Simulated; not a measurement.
# BaTiO3 (P1): band structure with LDA+U

Aim: the band structure of BaTiO3 with LDA+U.

Program: an electronic-structure code. These are calculated values, not measurements. Logs are shortened: lines on timing, memory, paths and dates and some standing lists are left out, and cuts for length are marked.

## (1) The structure

The typed cell holds 10 atoms: a = 4.004 Å, b = 5.655 Å, c = 5.670 Å, α = 90.00°, β = 90.21°, γ = 90.00°.

## (2) Band structure, LDA+U

Input file input.yaml:

```yaml
crystal:
  lattice:
    - [-2.82766816, -1.63255497, -2.31773161]
    - [2.82766816, -4.89766492, 0.0]
    - [-2.82766816, -1.63255497, 4.63546322]
  atoms:
    - { symbol: Ba, position: [0.01574546, 0.99510673, 0.97325899] }
    - { symbol: Ba, position: [0.98425454, 0.50489327, 0.52674101] }
    - { symbol: Ti, position: [0.50385971, 0.9895382, 0.503622] }
    - { symbol: Ti, position: [0.46814029, 0.5104618, 0.024378] }
    - { symbol: O, position: [0.53055, 0.23162339, 0.73315727] }
    - { symbol: O, position: [0.48625, 0.75827661, 0.23994273] }
    - { symbol: O, position: [0.47921711, 0.75734423, 0.73348461] }
    - { symbol: O, position: [0.53758289, 0.25275577, 0.23961539] }
    - { symbol: O, position: [0.99088784, 0.02893112, 0.47950327] }
    - { symbol: O, position: [0.04611216, 0.47106888, 0.00369673] }
hamiltonian:
  xc: lda
  pseudopotentials: { kind: paw }
  hubbard: { sites: [{ species: Ti, l: d, u_eff: 1.0 }] }
kpoints:
  mp_grid: { grid: [7, 5, 5] }
  band_path:
    path:
      - [[0.0, 0.0, 0.0], [0.0, 0.0, 0.5], [-0.4987186014, 0.0, 0.502576104], [-0.5, 0.0, 0.5], [-0.5, 0.5, 0.5], [-0.5012813986, 0.5, 0.497423896], [-0.5, 0.5, 0.0], [-0.5, 0.0, 0.0], [-0.5012813986, 0.0, 0.497423896]]
      - [[-0.4987186014, 0.5, 0.502576104], [0.0, 0.5, 0.5], [0.0, 0.5, 0.0]]
      - [[0.0, 0.0, 0.5], [0.0, 0.5, 0.5]]
    npoints: 10
scf:
  occupations: { method: fermi_dirac, width: 0.05 }
  n_extra_bands: 25
output:
  forces: true
  stress: true
  eigenvalues: true
  fatbands: true
```

Potentials or basis: built-in PAW.

The run is started by

```bash
$ dft run input.yaml --threads 4 --pin off --max-ram 11264MiB --backend cpu --events-out ev --progress --plain --runs-dir out
```

What it wrote:

```text
Warning: RAYON_NUM_THREADS=4 ignored (pool sized by the plan → 4); use --threads N
Ba: projections on atomic orbitals take those of the free atom [Kr 4d10] 5s2 5p6 6s2, of charge +0.00 (hamiltonian.pseudopotentials.projection_atoms); the dataset's partial waves leave at most 9.7e-6 of an orbital's norm unspanned inside its sphere
Ti: projections on atomic orbitals take those of the free atom [Ne] 3s2 3p6 3d2 4s2, of charge +0.00 (hamiltonian.pseudopotentials.projection_atoms); the dataset's partial waves leave at most 4.1e-7 of an orbital's norm unspanned inside its sphere
O: projections on atomic orbitals take those of the free atom [He] 2s2 2p4, of charge +0.00 (hamiltonian.pseudopotentials.projection_atoms); the dataset's partial waves leave at most 1.9e-8 of an orbital's norm unspanned inside its sphere
scf.n_extra_bands = 25 over 40 filled bands (N_el = 80.0): the run solves 65 bands
Engine: dft, aarch64-unknown-linux-gnu
Pseudopotentials: kind: paw
Pseudopotential: Ba, paw, valence charge 10, recommended cutoff 420 eV (normal), Ba.paw
Pseudopotential: Ti, paw, valence charge 12, recommended cutoff 420 eV (normal), Ti.paw
Pseudopotential: O, paw, valence charge 6, recommended cutoff 420 eV (normal), O.paw
Functional definition: SPW92
  exchange = slater_x
  correlation = pw_c
Crystal: 10 atoms, lattice volume = 128.393 Å³
Basis set: ecut = 420 eV, 2497 PW (Γ)
Bands: 65, of which v1, the nominal top of the filled ones, is band 40 counted from 1 (39 counted from 0)
Symmetry: 1 space group operations
Space group: P1 (ITA 1), of the structure as read, at distance tolerance 5.0e-5 Å
k-points: 88 of 175 (time reversal used)
Non-local potential: Ba, projectors of the file, l = 0: 3, l = 1: 2, l = 2: 2, l = 3: 2
Non-local potential: Ti, projectors of the file, l = 0: 3, l = 1: 2, l = 2: 3, l = 3: 1
Non-local potential: O, projectors of the file, l = 0: 2, l = 1: 2, l = 2: 1
PAW form: soft (Blöchl's): semilocal exchange-correlation on the pseudo side does not see the compensation charge
PAW frozen core: Ba, regenerated for the run's functional, and the local potential with it (the file was generated under x = pbe(κ = 0.804, μ = 0.2195149727645171), c = pbe(β = 0.06672455060314922))
PAW frozen core: Ti, regenerated for the run's functional, and the local potential with it (the file was generated under x = pbe(κ = 0.804, μ = 0.2195149727645171), c = pbe(β = 0.06672455060314922))
PAW frozen core: O, regenerated for the run's functional, and the local potential with it (the file was generated under x = pbe(κ = 0.804, μ = 0.2195149727645171), c = pbe(β = 0.06672455060314922))
PAW one-centre angular grid: Ba, 194 points (default); XC on 64 Gauss nodes
PAW one-centre angular grid: Ti, 590 points (default); XC on 64 Gauss nodes
PAW one-centre angular grid: O, 110 points (default); XC on 64 Gauss nodes
Initial density: superposition of atomic densities (chi_scale 0.1, normalization cell, long waves of neutral atoms under a Hubbard term (reshape's long-wave potential 0.02 eV rms, cloud 2.81 Å wide))
Initial wavefunctions: pseudopotential atomic-orbital guess
Functional: x = slater, c = lda
SCF iter   1: F=—  HF=-19807.430264 eV  |F-HF|=—  |Δ(HF+E_count)|=         —  Δρ=5.64e-2  dr2=4.36e0  ethr=3.10e-3  ⟨swp⟩=6.7  Hψ=28320  notcnv=0  defer=900
preconditioner: auto → Resta (q_TF=auto, 2.521 Å⁻¹)  ε∞=4.5  [insulator: Δε(μ)=2.389 eV  Ē_g=13.498 eV  σ=0.050 eV  W_gap=1.00  n_scr=38 (ndim 8)  ℏωp=25.4 eV  f_vac=0.000  D(μ)=0.00/eV (n_scr^D=0)  ε∞_Penn≈4.5]
SCF iter   2: F=—  HF=-19806.441412 eV  |F-HF|=—  |Δ(HF+E_count)|=   9.89e-1  Δρ=2.51e-2  dr2=9.73e-1  ethr=3.10e-3  ⟨swp⟩=3.1  Hψ=10455  notcnv=0  defer=1617
SCF iter   3: F=—  HF=-19806.252617 eV  |F-HF|=—  |Δ(HF+E_count)|=   1.89e-1  Δρ=1.69e-2  dr2=4.16e-1  ethr=1.22e-3  ⟨swp⟩=3.0  Hψ=7607  notcnv=0  defer=1617
SCF iter   4: F=—  HF=-19806.187995 eV  |F-HF|=—  |Δ(HF+E_count)|=   6.46e-2  Δρ=6.77e-3  dr2=6.62e-2  ethr=5.20e-4  ⟨swp⟩=2.3  Hψ=8824  notcnv=0  defer=1582
SCF iter   5: F=—  HF=-19806.176709 eV  |F-HF|=—  |Δ(HF+E_count)|=   1.13e-2  Δρ=2.33e-3  dr2=6.54e-3  ethr=8.27e-5  ⟨swp⟩=2.0  Hψ=6574  notcnv=0  defer=1582
SCF iter   6: F=—  HF=-19806.175857 eV  |F-HF|=—  |Δ(HF+E_count)|=   8.52e-4  Δρ=1.19e-3  dr2=1.43e-3  ethr=8.17e-6  ⟨swp⟩=2.0  Hψ=7639  notcnv=0  defer=1582
SCF iter   7: F=—  HF=-19806.175685 eV  |F-HF|=—  |Δ(HF+E_count)|=   1.72e-4  Δρ=2.87e-4  dr2=8.21e-5  ethr=1.79e-6  ⟨swp⟩=2.0  Hψ=6354  notcnv=0  defer=1582
SCF iter   8: F=—  HF=-19806.175688 eV  |F-HF|=—  |Δ(HF+E_count)|=   3.51e-6  Δρ=1.58e-4  dr2=2.79e-5  ethr=1.03e-7  ⟨swp⟩=2.0  Hψ=7112  notcnv=0  defer=1582
SCF iter   9: F=—  HF=-19806.175686 eV  |F-HF|=—  |Δ(HF+E_count)|=   2.67e-6  Δρ=3.23e-5  dr2=1.70e-6  ethr=3.49e-8  ⟨swp⟩=2.0  Hψ=6563  notcnv=0  defer=1582
SCF iter  10: F=—  HF=-19806.175686 eV  |F-HF|=—  |Δ(HF+E_count)|=   1.70e-7  Δρ=1.39e-5  dr2=2.23e-7  ethr=2.13e-9  ⟨swp⟩=2.0  Hψ=7357  notcnv=0  defer=1582
SCF iter  11: F=-19806.175686 eV  HF=-19806.175686 eV  |F-HF|=3.45e-8  |Δ(HF+E_count)|=   1.96e-8  Δρ=7.59e-6  dr2=6.88e-8  ethr=1.25e-10  ⟨swp⟩=18.5  Hψ=38908  notcnv=0
SCF 1 converged in 11 iterations: F = -19806.175686 eV  dr2 = 6.88e-8
NSCF: frozen V_eff on 113 k-points
SCF converged after 11 iterations
Free energy (F): -19806.175686 eV
Harris-Foulkes:  -19806.175686 eV  (|F-HF|=3.45e-8)
Internal energy: -19806.175686 eV  (E = F + TS)
E sigma→0 (E₀):  -19806.175686 eV
Fermi energy:    11.318905 eV
--- Per-component energies (eV) ---
  E_band       = -299.199358
  E_kinetic    = 1936.872766
  E_local      = -4289.401391  (includes V_loc(G=0)·N_el)
  E_nonlocal   = 433.303526
  E_hartree    = 1668.937378
  E_xc         = -971.006949
  E_vxc        = -1085.941177  (∫ρ·V_xc dr)
  E_hubbard    = 1.810862  (on-site DFT+U / exact-exchange correction)
  E_vhub       = 1.210610  (the Hubbard potential's part of the band-sum identity)
  E_paw        = -12990.861445  (= ΣΔE_a)
  E_vpaw       = -633.131599  (= ΣTr[D̂ρ^β])
  E_aug_tail   = 0.015120  (compensation charges beyond the density's cutoff)
  E_ewald      = -5597.644013
  E_core_change = 1.798461  (= ΣΔE_core)
  E_smearing   = -0.000000  (= −TS)
  E_closure    = -0.000000  (closes the sum)
  Σ components = -19806.175686   (vs F -19806.175686, Δ=0.00e0)
--- Forces (eV/Å), atoms counted from 1 ---
  atom   1  Ba     0.25903897    -0.93700157     1.15010888
  atom   2  Ba    -0.07108012     1.05022988    -0.82362659
  atom   3  Ti     1.53682693    -2.13604756    -0.69138768
  atom   4  Ti    -2.92217608     0.78314189    -0.67322545
  atom   5  O      0.64843998    -0.36684288     0.72607338
  atom   6  O     -0.40393954     0.37176202    -0.43151347
  atom   7  O     -1.24728114     0.47873495     0.16573942
  atom   8  O      1.31433554    -0.35052717    -0.15808551
  atom   9  O     -1.30869752     0.84405877    -0.15070035
  atom  10  O      2.19460845     0.26244534     0.88657067
  max |Σ_I F_I| component: 7.55e-5 eV/Å
--- Stress (GPa, compression-positive) ---
       -1.519781       1.366882       2.025875
        1.366883      -3.231136      -0.372797
        2.025875      -0.372797      -2.087628
  P = ⅓ Tr σ = -2.2795 GPa (-22.795 kbar)
--- Band table (eV; the first three rows and the last of 88) ---
  k-point 0: bands = ["-45.8455", "-45.8241", "-22.6466", "-22.4911", "-22.4785", "-22.4165", "-22.3723", "-22.3519", "-14.7440", "-14.4927", "-6.7388", "-6.4749", "-6.2814", "-5.9320", "-5.4854", "-5.2817", "-0.0160", "0.0111", "0.1200", "0.1718", "0.2515", "0.5396", "5.6637", "5.8713", "6.1835", "6.9060", "6.9822", "7.6016", "7.7312", "7.7693", "7.9915", "8.2561", "8.3311", "8.8048", "8.9202", "9.0708", "9.5908", "9.7481", "9.8578", "10.0621", "12.4112", "12.5877", "12.6672", "13.9261", "14.0665", "14.2410", "14.5455", "14.6254", "14.9505", "14.9949", "15.3143", "16.8599", "17.7206", "17.8337", "18.0011", "18.5075", "18.5615", "18.8051", "19.8332", "19.9156", "19.9608", "20.1567", "20.5429", "20.9206", "20.9859"]
  k-point 1: bands = ["-45.8455", "-45.8242", "-22.6465", "-22.4899", "-22.4754", "-22.4199", "-22.3723", "-22.3534", "-14.7259", "-14.5050", "-6.7583", "-6.5228", "-6.2891", "-5.9370", "-5.4849", "-5.2567", "-0.0226", "0.0835", "0.1488", "0.1740", "0.3703", "0.5063", "5.8248", "6.0642", "6.2981", "6.9628", "7.0410", "7.4367", "7.5913", "7.6890", "7.9079", "8.0024", "8.3476", "8.5336", "8.8832", "9.0947", "9.3949", "9.6023", "9.7574", "9.9223", "12.6078", "12.6932", "12.7997", "13.8057", "13.9909", "14.1181", "14.7139", "14.8588", "15.2272", "15.2830", "15.4168", "17.1935", "17.5559", "17.7350", "18.0089", "18.5402", "18.6859", "18.8434", "19.4157", "19.6660", "19.8262", "20.2298", "20.6334", "20.7017", "20.8288"]
  k-point 2: bands = ["-45.8455", "-45.8242", "-22.6464", "-22.4878", "-22.4695", "-22.4264", "-22.3723", "-22.3560", "-14.6906", "-14.5310", "-6.8010", "-6.5832", "-6.2991", "-5.9448", "-5.4772", "-5.2316", "-0.0150", "0.1347", "0.1910", "0.2581", "0.4392", "0.5631", "6.1667", "6.4664", "6.6690", "6.8922", "7.0997", "7.2347", "7.3838", "7.4937", "7.5590", "7.7728", "8.0054", "8.3247", "8.9039", "9.0130", "9.1407", "9.4237", "9.6170", "9.6922", "12.8840", "13.0212", "13.1593", "13.5151", "13.7076", "13.8121", "14.9371", "15.2155", "15.6793", "15.9505", "16.2237", "16.8617", "17.0940", "17.6700", "18.0943", "18.3605", "18.7457", "18.9575", "19.1929", "19.3524", "19.7073", "20.3280", "20.6716", "20.8096", "20.8887"]
  k-point 87: bands = ["-45.8446", "-45.8233", "-22.6923", "-22.4890", "-22.4668", "-22.4257", "-22.4178", "-22.3497", "-14.6051", "-14.4469", "-6.8250", "-6.2386", "-6.1668", "-5.6922", "-5.4126", "-5.2407", "-0.4794", "-0.3759", "-0.2707", "0.3012", "0.3826", "0.4793", "5.6318", "5.9860", "6.3796", "6.5113", "6.5913", "6.8916", "7.1393", "7.2828", "7.5233", "7.6441", "7.8308", "8.3406", "8.6898", "8.9424", "9.1036", "9.7119", "9.7789", "10.1195", "12.9376", "13.7047", "13.7416", "14.1891", "14.2439", "14.3628", "14.8826", "16.1196", "16.7607", "16.9058", "17.2191", "17.4928", "17.6274", "17.9216", "18.1765", "18.6882", "18.8019", "19.3972", "19.5736", "19.8913", "20.1905", "20.3770", "20.6957", "20.7900", "20.9129"]
Occupation matrices written to <dir>
```

Run time: 56 s. Hardware: 4 threads of Arm Neoverse V2, shared host; peak memory 1.2 GiB.

Results:

- Free energy: -19806.1757 eV
- Pressure: -2.3 GPa
- Largest force: 3.099 eV/Å
- Band gap on the k mesh: 2.28 eV, indirect (least direct gap 2.35 eV)
- Band gap along the path: 2.24 eV, indirect (least direct gap 2.35 eV)

Forces on the atoms (eV/Å):
```
Ba   0.259 -0.937  1.150
Ba  -0.071  1.050 -0.824
Ti   1.537 -2.136 -0.691
Ti  -2.922  0.783 -0.673
O    0.648 -0.367  0.726
O   -0.404  0.372 -0.432
O   -1.247  0.479  0.166
O    1.314 -0.351 -0.158
O   -1.309  0.844 -0.151
O    2.195  0.262  0.887
```

Levels at the corners of the path, in eV from the valence-band top:
| point | band 38 | band 39 | band 40 | band 41 | band 42 | band 43 |
| --- | --- | --- | --- | --- | --- | --- |
| Γ | -0.42 | -0.31 | -0.11 | 2.24 | 2.42 | 2.50 |
| Y | -0.76 | -0.56 | -0.54 | 2.80 | 2.91 | 3.11 |
| H | -0.96 | -0.40 | -0.12 | 3.31 | 3.47 | 3.64 |
| C | -0.96 | -0.40 | -0.12 | 3.31 | 3.47 | 3.64 |
| E | -0.90 | -0.19 | 0.00 | 3.57 | 3.64 | 3.71 |
| M1 | -0.90 | -0.19 | 0.00 | 3.57 | 3.64 | 3.71 |
| A | -0.59 | -0.41 | -0.17 | 3.18 | 3.56 | 3.63 |
| X | -0.18 | -0.12 | 0.00 | 2.37 | 3.56 | 3.65 |
| H1 | -0.96 | -0.40 | -0.12 | 3.31 | 3.47 | 3.64 |
| M | -0.90 | -0.19 | 0.00 | 3.57 | 3.64 | 3.71 |
| D | -1.08 | -0.88 | -0.44 | 2.51 | 2.53 | 3.59 |
| Z | -0.80 | -0.43 | -0.27 | 2.65 | 2.94 | 3.13 |
| Y | -0.76 | -0.56 | -0.54 | 2.80 | 2.91 | 3.11 |
| D | -1.08 | -0.88 | -0.44 | 2.51 | 2.53 | 3.59 |

Eigenvalues of the final occupation matrices:
```tsv
site	spin	trace	eigenvalues
site 1	1	1.19	0.19 0.20 0.21 0.29 0.30
site 2	1	1.22	0.20 0.22 0.22 0.28 0.31
```

Caveat: the pressure holds a Pulay correction of +0.8 GPa for the finite cutoff; spin-orbit coupling is left out, which moves the levels of the heavy elements; the PAW data sets come from PBE, with cores solved anew for the run's functional, which leaves a small shift of forces and pressure; forces of over 1 eV/Å show positions far from the minimum, so gaps and moduli don't describe the material at rest.
